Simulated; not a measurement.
# Mg5ScI2: what a guessed cell relaxes into, part 3 of 3

The task: take a trial cell of Mg5ScI2 to zero force and stress.

DFT PBE, scalar-relativistic, plane waves, PAW. The steps go on from the part before.

## 4. Spin check on a coarse mesh

Input file input.yaml:

```yaml
crystal:
  lattice:
    - [4.3545445361, 0.0, 0.0]
    - [0.0, 4.3545445361, 0.0]
    - [0.0, 0.0, 10.9564470639]
  atoms:
    - { symbol: Mg, position: [0.0, 0.5, 0.2505361815] }
    - { symbol: Mg, position: [0.5, 0.0, 0.7494638185] }
    - { symbol: Mg, position: [0.5, 0.0, 0.2505361815] }
    - { symbol: Mg, position: [0.0, 0.5, 0.7494638185] }
    - { symbol: Mg, position: [0.5, 0.5, 0.0] }
    - { symbol: Sc, position: [0.0, 0.0, 0.5], spin: 1.0 }
    - { symbol: I, position: [0.0, 0.0, 0.0] }
    - { symbol: I, position: [0.5, 0.5, 0.5] }
basis:
  ecutwfc: 420
kpoints:
  mp_grid: { grid: [4, 4, 2] }
hamiltonian:
  xc: pbe
scf:
  occupations: { method: gaussian, width: 0.1 }
  lower_state_search: "off"
output:
  forces: true
  stress: true
  eigenvalues: true
  populations: true
magnetization:
  spin_polarized: true
```

The run is started by

```console
dft run input.yaml --threads 1 --pin off --max-ram 2560MiB --backend cpu --events-out ev --progress --plain --runs-dir out
```

The program printed, shortened:

```text
[...]
SCF converged after 18 iterations
Magnetization: 0.0000 μB (47.5000 up, 47.5000 down)
Absolute magnetization: 0.0001 μB (∫|ρ↑−ρ↓|, with the PAW one-centre terms)
Spin contamination: 0.0000 ħ² per cell (⟨S²⟩ above its minimum at these occupations)
[...]
Free energy (F): -26780.918617 eV
[...]
E sigma→0 (E₀):  -26780.906389 eV
Entropy (-TS):   -0.024454 eV (-3.057 meV/atom)
Fermi energy:    7.932632 eV
[...]
  P = ⅓ Tr σ = 0.0657 GPa (0.657 kbar)
--- Band table (eV; the first three rows and the last of 24) ---
[...]
--- Löwdin populations: 8 sites ---
  site symbol       q [e]    m [muB]
     0     Mg      9.3837     0.0000
     1     Mg      9.3837     0.0000
     2     Mg      9.3837     0.0000
     3     Mg      9.3837     0.0000
     4     Mg      9.3254     0.0000
     5     Sc     11.0502     0.0000
     6      I     17.5988    -0.0000
     7      I     17.1947     0.0000
  spilling = 0.024170 (of n_electrons = 95.000000)
```

It took 67 s on 1 thread of Intel Xeon at 2.50GHz (Skylake/Cascade Lake), shared host; peak memory 0.62 GiB.

Per atom:

| atom | Löwdin electrons |
| --- | --- |
| Mg1 | 9.38 |
| Mg2 | 9.38 |
| Mg3 | 9.38 |
| Mg4 | 9.38 |
| Mg5 | 9.33 |
| Sc6 | 11.05 |
| I7 | 17.60 |
| I8 | 17.19 |

The Löwdin counts miss 2.30 of the 95 electrons, which the atomic orbitals do not span, so they are no charges.

The same cell is solved with trial moments on Sc. The largest site moment that stays is 0.00 μB and the cell's total 0.00 μB. The workflow keeps spin only above 0.25 μB on a site, so the next run goes without spin.

## 5. Relaxation on the finer mesh

The end of the coarse run is made exact in the group found at a tolerance of 0.06 Å and reduced to its primitive cell.

input.yaml: that of step 4 with these lines changed.

```diff
@@ -11,3 +11,3 @@
     - { symbol: Mg, position: [0.5, 0.5, 0.0] }
-    - { symbol: Sc, position: [0.0, 0.0, 0.5], spin: 1.0 }
+    - { symbol: Sc, position: [0.0, 0.0, 0.5] }
     - { symbol: I, position: [0.0, 0.0, 0.0] }
@@ -17,3 +17,3 @@
 kpoints:
-  mp_grid: { grid: [4, 4, 2] }
+  mp_grid: { grid: [10, 10, 4] }
 hamiltonian:
@@ -22,3 +22,2 @@
   occupations: { method: gaussian, width: 0.1 }
-  lower_state_search: "off"
 output:
@@ -27,4 +26,6 @@
   eigenvalues: true
-  populations: true
-magnetization:
-  spin_polarized: true
+relax:
+  adjacent_minimum: "off"
+  f_tol: 0.01
+  max_steps: 80
+  cell: { stress_tol: 0.05 }
```

The run is started by

```console
dft run input.yaml --threads 1 --pin off --max-ram 2560MiB --backend cpu --events-out ev --progress --plain --runs-dir out
```

The program printed:

```text
Warning: RAYON_NUM_THREADS=1 ignored (pool sized by the plan → 1); use --threads N
[... 10 set-up lines as earlier in the session ...]
Crystal: 8 atoms, lattice volume = 207.757 Å³
Basis set: ecut = 420 eV, 4085 PW (Γ), exchange–correlation on 60×60×150 points (8 copies of the dense FFT grid, shifted against one another)
Bands: 57, of which v1, the nominal top of the filled ones, is band 48 counted from 1 (47 counted from 0)
[... 1 set-up line as earlier in the session ...]
Space group: P4/mmm (ITA 123), of the structure as read, at distance tolerance 5.9e-5 Å
k-points: 63 of 400
[... 10 set-up lines as earlier in the session ...]
SCF iter   1: F=—  HF=-26780.820145 eV  |F-HF|=—  |Δ(HF+E_count)|=         —  Δρ=2.28e-3  dr2=4.64e-2  ethr=1.77e-3  ⟨swp⟩=7.9  Hψ=15278  notcnv=0
preconditioner: auto → Kerker (q_TF=auto, 2.395 Å⁻¹)  [metal: Δε(μ)=0.015 eV  Ē_g=5.079 eV  σ=0.100 eV  W_gap=0.08  n_scr=56 (ndim 8)  ℏωp=12.4 eV  f_vac=0.000  D(μ)=4.58/eV (n_scr^D=26)]
SCF iter   2: F=—  HF=-26780.817046 eV  |F-HF|=—  |Δ(HF+E_count)|=   3.10e-3  Δρ=1.45e-3  dr2=2.32e-2  ethr=4.88e-5  ⟨swp⟩=1.7  Hψ=4545  notcnv=0  defer=1
SCF iter   3: F=—  HF=-26780.814386 eV  |F-HF|=—  |Δ(HF+E_count)|=   2.66e-3  Δρ=2.93e-4  dr2=1.62e-3  ethr=2.45e-5  ⟨swp⟩=2.0  Hψ=3888  notcnv=0  defer=1
SCF iter   4: F=—  HF=-26780.814203 eV  |F-HF|=—  |Δ(HF+E_count)|=   1.83e-4  Δρ=1.51e-4  dr2=9.60e-5  ethr=1.71e-6  ⟨swp⟩=2.0  Hψ=3900  notcnv=0  defer=1
SCF iter   5: F=—  HF=-26780.814209 eV  |F-HF|=—  |Δ(HF+E_count)|=   5.74e-6  Δρ=4.17e-5  dr2=8.85e-6  ethr=1.01e-7  ⟨swp⟩=2.1  Hψ=4357  notcnv=0  defer=1
SCF iter   6: F=—  HF=-26780.814208 eV  |F-HF|=—  |Δ(HF+E_count)|=   8.66e-7  Δρ=1.56e-5  dr2=9.25e-7  ethr=9.31e-9  ⟨swp⟩=2.1  Hψ=5660  notcnv=0  defer=1
SCF iter   7: F=-26780.814208 eV  HF=-26780.814208 eV  |F-HF|=3.83e-8  |Δ(HF+E_count)|=   7.32e-8  Δρ=4.18e-6  dr2=7.91e-8  ethr=1.05e-10  ⟨swp⟩=10.5  Hψ=18981  notcnv=0
SCF 1 converged in 7 iterations: F = -26780.814208 eV  dr2 = 7.91e-8
relax step   1: F+E_penalty+E_count = -26780.81420752 eV  Δ(F+E_penalty+E_count) = +0.000e0 eV  max|allowed force component| = 7.180e-2 eV/Å  Δτ_max = 0.0000 Å  P = +0.226 GPa  Ω = 207.757 Å³  (7 SCF iters, dr2 threshold 1.00e-7 eV, accepted)
Crystal: 8 atoms, lattice volume = 209.048 Å³
Basis set: ecut = 420 eV, 4133 PW (Γ), exchange–correlation on 60×60×150 points (8 copies of the dense FFT grid, shifted against one another)
[... 2 set-up lines as earlier in the session ...]
iter 1 solved again at ethr=1.47e-4 eV; its pass at ethr=3.10e-3 eV (dr2=1.39e-1 eV) is discarded
SCF iter   1: F=—  HF=-26780.831388 eV  |F-HF|=—  |Δ(HF+E_count)|=         —  Δρ=3.03e-3  dr2=1.39e-1  ethr=1.47e-4  ⟨swp⟩=1.0  Hψ=13034  notcnv=0
preconditioner: auto → Kerker (q_TF=auto, 2.392 Å⁻¹)  [metal: Δε(μ)=0.019 eV  Ē_g=5.057 eV  σ=0.100 eV  W_gap=0.11  n_scr=56 (ndim 8)  ℏωp=12.3 eV  f_vac=0.000  D(μ)=4.72/eV (n_scr^D=26)]
SCF iter   2: F=—  HF=-26780.824992 eV  |F-HF|=—  |Δ(HF+E_count)|=   6.40e-3  Δρ=1.67e-3  dr2=5.58e-2  ethr=1.46e-4  ⟨swp⟩=1.0  Hψ=3591  notcnv=0
SCF iter   3: F=—  HF=-26780.820698 eV  |F-HF|=—  |Δ(HF+E_count)|=   4.29e-3  Δρ=3.12e-4  dr2=1.46e-3  ethr=5.88e-5  ⟨swp⟩=1.6  Hψ=3662  notcnv=0
SCF iter   4: F=—  HF=-26780.820560 eV  |F-HF|=—  |Δ(HF+E_count)|=   1.37e-4  Δρ=9.87e-5  dr2=7.34e-5  ethr=1.54e-6  ⟨swp⟩=2.0  Hψ=4173  notcnv=0
SCF iter   5: F=—  HF=-26780.820619 eV  |F-HF|=—  |Δ(HF+E_count)|=   5.85e-5  Δρ=3.48e-5  dr2=8.02e-6  ethr=7.73e-8  ⟨swp⟩=2.0  Hψ=6623  notcnv=0
SCF iter   6: F=—  HF=-26780.820617 eV  |F-HF|=—  |Δ(HF+E_count)|=   1.38e-6  Δρ=1.22e-5  dr2=5.09e-7  ethr=8.44e-9  ⟨swp⟩=2.0  Hψ=6590  notcnv=0
SCF iter   7: F=-26780.820617 eV  HF=-26780.820617 eV  |F-HF|=2.13e-8  |Δ(HF+E_count)|=   9.02e-8  Δρ=4.07e-6  dr2=6.12e-8  ethr=3.39e-10  ⟨swp⟩=8.4  Hψ=15328  notcnv=0
SCF 2 converged in 7 iterations: F = -26780.820617 eV  dr2 = 6.12e-8
relax step   2: F+E_penalty+E_count = -26780.82061723 eV  Δ(F+E_penalty+E_count) = -6.410e-3 eV  max|allowed force component| = 1.589e-2 eV/Å  Δτ_max = 0.0308 Å  P = +0.050 GPa  Ω = 209.048 Å³  energy of the carried Pulay correction = -9.171e-5 eV  (7 SCF iters, dr2 threshold 3.22e-7 eV, accepted)
Crystal: 8 atoms, lattice volume = 209.461 Å³
Basis set: ecut = 420 eV, 4141 PW (Γ), exchange–correlation on 60×60×150 points (8 copies of the dense FFT grid, shifted against one another)
iter 1 solved again at ethr=1.47e-5 eV; its pass at ethr=3.10e-3 eV (dr2=1.40e-2 eV) is discarded
SCF iter   1: F=—  HF=-26780.822091 eV  |F-HF|=—  |Δ(HF+E_count)|=         —  Δρ=9.66e-4  dr2=1.40e-2  ethr=1.47e-5  ⟨swp⟩=2.0  Hψ=12494  notcnv=0
preconditioner: auto → Kerker (q_TF=auto, 2.391 Å⁻¹)  [metal: Δε(μ)=0.018 eV  Ē_g=5.060 eV  σ=0.100 eV  W_gap=0.10  n_scr=56 (ndim 8)  ℏωp=12.3 eV  f_vac=0.000  D(μ)=4.66/eV (n_scr^D=26)]
SCF iter   2: F=—  HF=-26780.821475 eV  |F-HF|=—  |Δ(HF+E_count)|=   6.16e-4  Δρ=5.29e-4  dr2=5.55e-3  ethr=1.47e-5  ⟨swp⟩=1.0  Hψ=3591  notcnv=0
SCF iter   3: F=—  HF=-26780.821063 eV  |F-HF|=—  |Δ(HF+E_count)|=   4.12e-4  Δρ=1.04e-4  dr2=1.47e-4  ethr=5.84e-6  ⟨swp⟩=1.6  Hψ=3653  notcnv=0
SCF iter   4: F=—  HF=-26780.821051 eV  |F-HF|=—  |Δ(HF+E_count)|=   1.24e-5  Δρ=3.37e-5  dr2=9.64e-6  ethr=1.55e-7  ⟨swp⟩=2.0  Hψ=4348  notcnv=0
SCF iter   5: F=—  HF=-26780.821118 eV  |F-HF|=—  |Δ(HF+E_count)|=   6.74e-5  Δρ=1.20e-5  dr2=1.10e-6  ethr=1.02e-8  ⟨swp⟩=2.0  Hψ=6617  notcnv=0
SCF iter   6: F=—  HF=-26780.821118 eV  |F-HF|=—  |Δ(HF+E_count)|=   1.55e-7  Δρ=4.25e-6  dr2=5.89e-8  ethr=1.16e-9  ⟨swp⟩=2.0  Hψ=6597  notcnv=0
SCF iter   7: F=-26780.821118 eV  HF=-26780.821118 eV  |F-HF|=3.13e-9  |Δ(HF+E_count)|=   1.25e-8  Δρ=1.60e-6  dr2=8.66e-9  ethr=3.42e-11  ⟨swp⟩=7.2  Hψ=14682  notcnv=0
SCF 3 converged in 7 iterations: F = -26780.821118 eV  dr2 = 8.66e-9
relax step   3: F+E_penalty+E_count = -26780.82111819 eV  Δ(F+E_penalty+E_count) = -5.010e-4 eV  max|allowed force component| = 6.227e-4 eV/Å  Δτ_max = 0.0097 Å  P = +0.008 GPa  Ω = 209.461 Å³  energy of the carried Pulay correction = -1.209e-4 eV  (7 SCF iters, dr2 threshold 3.25e-8 eV, accepted)
[... 1 set-up line as earlier in the session ...]
iter 1 solved again at ethr=1.10e-7 eV; its pass at ethr=3.10e-3 eV (dr2=1.05e-4 eV) is discarded
SCF iter   1: F=—  HF=-26780.820455 eV  |F-HF|=—  |Δ(HF+E_count)|=         —  Δρ=2.16e-4  dr2=2.06e-6  ethr=1.10e-7  ⟨swp⟩=4.2  Hψ=24389  notcnv=0
preconditioner: auto → Kerker (q_TF=auto, 2.391 Å⁻¹)  [metal: Δε(μ)=0.014 eV  Ē_g=5.063 eV  σ=0.100 eV  W_gap=0.08  n_scr=56 (ndim 8)  ℏωp=12.3 eV  f_vac=0.000  D(μ)=4.64/eV (n_scr^D=26)]
SCF iter   2: F=—  HF=-26780.821058 eV  |F-HF|=—  |Δ(HF+E_count)|=   6.03e-4  Δρ=1.09e-4  dr2=5.23e-7  ethr=2.17e-9  ⟨swp⟩=2.1  Hψ=4790  notcnv=0
SCF iter   3: F=—  HF=-26780.821236 eV  |F-HF|=—  |Δ(HF+E_count)|=   1.78e-4  Δρ=2.21e-6  dr2=2.23e-9  ethr=5.51e-10  ⟨swp⟩=2.0  Hψ=3996  notcnv=0
SCF iter   4: F=—  HF=-26780.821236 eV  |F-HF|=—  |Δ(HF+E_count)|=   5.91e-8  Δρ=3.77e-7  dr2=6.60e-10  ethr=2.35e-12  ⟨swp⟩=2.0  Hψ=6558  notcnv=0
SCF iter   5: F=—  HF=-26780.821236 eV  |F-HF|=—  |Δ(HF+E_count)|=  5.82e-11  Δρ=1.67e-7  dr2=1.45e-10  ethr=1.00e-12  ⟨swp⟩=1.9  Hψ=3788  notcnv=0
SCF iter   6: F=-26780.821236 eV  HF=-26780.821236 eV  |F-HF|=1.09e-11  |Δ(HF+E_count)|=  2.55e-11  Δρ=4.48e-8  dr2=6.44e-12  ethr=1.00e-12  ⟨swp⟩=7.2  Hψ=13930  notcnv=0
SCF 4 converged in 6 iterations: F = -26780.821236 eV  dr2 = 6.44e-12
relax step   4: F+E_penalty+E_count = -26780.82123613 eV  Δ(F+E_penalty+E_count) = -1.179e-4 eV  max|allowed force component| = 6.316e-4 eV/Å  Δτ_max = 0.0000 Å  P = +0.008 GPa  Ω = 209.461 Å³  stress off target by 4.11e-2 GPa  SCF on the basis re-selected at this cell (its energy is not comparable with the rows above)  (6 SCF iters)
basis re-selected at this cell: Δ(F+E_penalty+E_count) = -1.179e-4 eV, ΔP = -0.000 GPa vs the last step (what re-selecting the basis moved, of the pressure what is left beyond the Pulay correction that the steps carried, after the strain that the cell walked since its last selection, with what the two solves' SCF thresholds leave and, on support functions, any second-order correction that the steps lacked; it is no measure of the basis error at this ecutwfc). This SCF's stress stands 4.11e-2 GPa from its target on what of the cell is left free (relax.cell.stress_tol is 5.00e-2 GPa) and its largest allowed force component is 6.32e-4 eV/Å (relax.f_tol is 1.00e-2 eV/Å): within both
SCF converged after 6 iterations
Free energy (F): -26780.821236 eV
Harris-Foulkes:  -26780.821236 eV  (|F-HF|=1.09e-11)
Internal energy: -26780.798031 eV  (E = F + TS)
E sigma→0 (E₀):  -26780.809634 eV
Entropy (-TS):   -0.023205 eV (-2.901 meV/atom)
Fermi energy:    7.819932 eV
--- Per-component energies (eV) ---
  E_band       = -2676.391507
  E_kinetic    = 1012.713076
  E_local      = -12625.151705  (includes V_loc(G=0)·N_el)
  E_nonlocal   = 382.446596
  E_hartree    = 5108.432952
  E_xc         = -502.018152
  E_vxc        = -569.130612  (∫ρ·V_xc dr)
  E_paw        = -12052.287560  (= ΣΔE_a)
  E_vpaw       = -1094.134717  (= ΣTr[D̂ρ^β])
  E_aug_tail   = -0.000036  (compensation charges beyond the density's cutoff)
  E_ewald      = -8104.933201
  E_smearing   = -0.023205  (= −TS)
  E_closure    = 0.000000  (closes the sum)
  Σ components = -26780.821236   (vs F -26780.821236, Δ=0.00e0)
--- Forces (eV/Å), atoms counted from 1 ---
  atom   1  Mg     0.00000000     0.00000000     0.00063165
  atom   2  Mg     0.00000000     0.00000000    -0.00063165
  atom   3  Mg     0.00000000     0.00000000     0.00063165
  atom   4  Mg     0.00000000     0.00000000    -0.00063165
  atom   5  Mg     0.00000000     0.00000000     0.00000000
  atom   6  Sc     0.00000000     0.00000000     0.00000000
  atom   7  I      0.00000000     0.00000000     0.00000000
  atom   8  I      0.00000000     0.00000000     0.00000000
  max |Σ_I F_I| component: 3.79e-29 eV/Å
--- Stress (GPa, compression-positive) ---
       -0.008425       0.000000       0.000000
        0.000000      -0.008425       0.000000
        0.000000       0.000000       0.041117
  P = ⅓ Tr σ = 0.0081 GPa (0.081 kbar)
--- Band table (eV; the first three rows and the last of 63) ---
  k-point 0: bands = ["-69.1536", "-68.5265", "-68.5265", "-68.5234", "-68.5234", "-42.7328", "-39.3811", "-39.3685", "-39.3358", "-39.3358", "-39.3322", "-38.9801", "-38.9793", "-38.9413", "-38.9413", "-38.9323", "-35.9338", "-35.9338", "-35.8623", "-35.3061", "-35.3061", "-35.3018", "-35.3018", "-35.2826", "-35.2826", "-35.2826", "-35.2826", "-35.2576", "-35.2576", "-35.2576", "-35.2576", "-21.4202", "-21.4202", "-21.2586", "-7.2287", "-6.8705", "1.1273", "2.5231", "3.0199", "3.2677", "3.2677", "3.4907", "3.4907", "5.8050", "6.3638", "6.5018", "7.9614", "7.9614", "7.9954", "8.1312", "8.8286", "8.9567", "8.9797", "10.0800", "10.0800", "10.3561", "10.3561"]
  k-point 1: bands = ["-69.1536", "-68.5265", "-68.5265", "-68.5234", "-68.5234", "-42.7328", "-39.3811", "-39.3685", "-39.3358", "-39.3358", "-39.3322", "-38.9801", "-38.9793", "-38.9413", "-38.9413", "-38.9323", "-35.9338", "-35.9338", "-35.8623", "-35.3061", "-35.3061", "-35.3018", "-35.3018", "-35.2826", "-35.2826", "-35.2826", "-35.2826", "-35.2576", "-35.2576", "-35.2576", "-35.2576", "-21.4202", "-21.4202", "-21.2586", "-7.2284", "-6.8709", "1.2317", "2.0547", "3.2701", "3.2701", "3.4876", "3.4876", "3.6197", "5.3227", "6.5029", "6.6014", "7.7665", "7.9864", "7.9864", "8.1312", "8.6224", "8.9569", "9.5923", "9.8485", "9.8485", "10.5711", "10.5711"]
  k-point 2: bands = ["-69.1536", "-68.5265", "-68.5265", "-68.5234", "-68.5234", "-42.7328", "-39.3811", "-39.3685", "-39.3358", "-39.3358", "-39.3322", "-38.9801", "-38.9793", "-38.9413", "-38.9413", "-38.9323", "-35.9338", "-35.9338", "-35.8623", "-35.3061", "-35.3061", "-35.3018", "-35.3018", "-35.2826", "-35.2826", "-35.2826", "-35.2826", "-35.2576", "-35.2576", "-35.2576", "-35.2576", "-21.4202", "-21.4202", "-21.2586", "-7.2281", "-6.8712", "1.4742", "1.6322", "3.2727", "3.2727", "3.4844", "3.4844", "4.4057", "4.5653", "6.5040", "6.7727", "7.5533", "8.0130", "8.0130", "8.1312", "8.5871", "8.9352", "9.7069", "9.7069", "10.2337", "10.6936", "10.6936"]
  k-point 62: bands = ["-69.1536", "-68.5249", "-68.5249", "-68.5249", "-68.5249", "-42.7322", "-39.3808", "-39.3679", "-39.3359", "-39.3359", "-39.3321", "-38.9803", "-38.9787", "-38.9414", "-38.9414", "-38.9321", "-35.9341", "-35.9341", "-35.8623", "-35.3039", "-35.3039", "-35.3039", "-35.3039", "-35.2897", "-35.2896", "-35.2766", "-35.2766", "-35.2640", "-35.2640", "-35.2510", "-35.2510", "-21.4302", "-21.4302", "-21.2568", "-6.8919", "-6.4706", "1.7852", "1.7852", "1.8832", "1.8832", "2.8588", "3.1835", "5.3887", "6.0518", "6.0518", "6.3154", "6.5483", "6.7485", "6.8113", "6.8113", "8.6012", "9.0333", "9.0899", "9.2315", "9.2315", "9.5951", "10.7679"]
--- Relaxed structure (3 steps of the walk, 3 accepted, 1 SCFs on fresh bases) ---
  F+E_penalty+E_count = -26780.82123613 eV   max|allowed force component| = 6.316e-4 eV/Å   (the final SCF, on the basis selected at the relaxed cell)
  cell:  # Å, volume = 209.4605 Å³
    - [4.365327725100544, 7.301276275240173e-35, 0.0]
    - [7.301276275240173e-35, 4.365327725100544, 0.0]
    - [0.0, 0.0, 10.991792054344753]
  atoms:
    - { symbol: Mg, position: [-2.3647319318556544e-36, 0.5, 0.25423450927962604] }
    - { symbol: Mg, position: [0.5, 0.0, 0.745765490720374] }
    - { symbol: Mg, position: [0.5, 1.7276580324059484e-37, 0.25423450927962604] }
    - { symbol: Mg, position: [-2.191966128615059e-36, 0.5, 0.745765490720374] }
    - { symbol: Mg, position: [0.5, 0.5, -3.9582253851535606e-20] }
    - { symbol: Sc, position: [-1.187764897279096e-37, 0.0, 0.5] }
    - { symbol: I, position: [2.8182421653622188e-36, 0.0, -3.9582253851535606e-20] }
    - { symbol: I, position: [0.5, 0.5, 0.5] }
```

Run time: 6.3 min. Hardware: 1 thread of Intel Xeon at 2.50GHz (Skylake/Cascade Lake), shared host; peak memory 0.82 GiB.

The steps of the relaxation:

```
step  energy from step 1 (eV/cell)  largest force component (eV/Å)  pressure (GPa)  volume (Å³)
   1                        0.0000                          0.0718            0.23       207.76
   2                       -0.0064                          0.0159            0.05       209.05
   3                       -0.0069                          0.0006            0.01       209.46
   4                       -0.0070                          0.0006            0.01       209.46
```

Step 1 is the start. Step 4 repeats the geometry before it on a plane-wave basis chosen anew for that cell, so its energy need not be comparable with the rows above.

|  | before | after | change |
| --- | --- | --- | --- |
| a (Å) | 4.355 | 4.365 | +0.2 % |
| b (Å) | 4.355 | 4.365 | +0.2 % |
| c (Å) | 10.956 | 10.992 | +0.3 % |
| volume (Å³/atom) | 25.97 | 26.18 | +0.8 % |
| shortest distance (Å) | 3.079 | 3.087 | +0.2 % |
| space group (0.01 Å) | P4/mmm | P4/mmm | same |

The run keeps the 16 symmetry operations of the start, so it could not have lowered the symmetry.

## 6. Summary of results

This closing draws on all 3 parts. Changes of volume or cell count from the first structure of part 1.

| quantity | value |
| --- | --- |
| symmetry at the end (tolerance 0.05 Å) | space group P4/mmm (No. 123) |
| conventional cell | a = 4.365 Å, b = 4.365 Å, c = 10.992 Å, α = 90.00°, β = 90.00°, γ = 90.00° |
| volume | 26.18 Å³/atom |
| energy over the elements | -0.02 eV/atom |
| gap on the mesh | none (metal) |

In words: The space group P4/mmm (No. 123) is kept, and the volume per atom grows by 14.5 % from the first guess. The formation energy of this structure is too near zero to say whether it is bound against the elements. No finished test with a distortion of lower symmetry is shown, so the end may be a saddle point. The runs treat I without spin-orbit coupling. A spin-polarised run here lost its starting moments, which speaks against magnetism, though one start doesn't rule it out. Other magnetic orders were not searched.
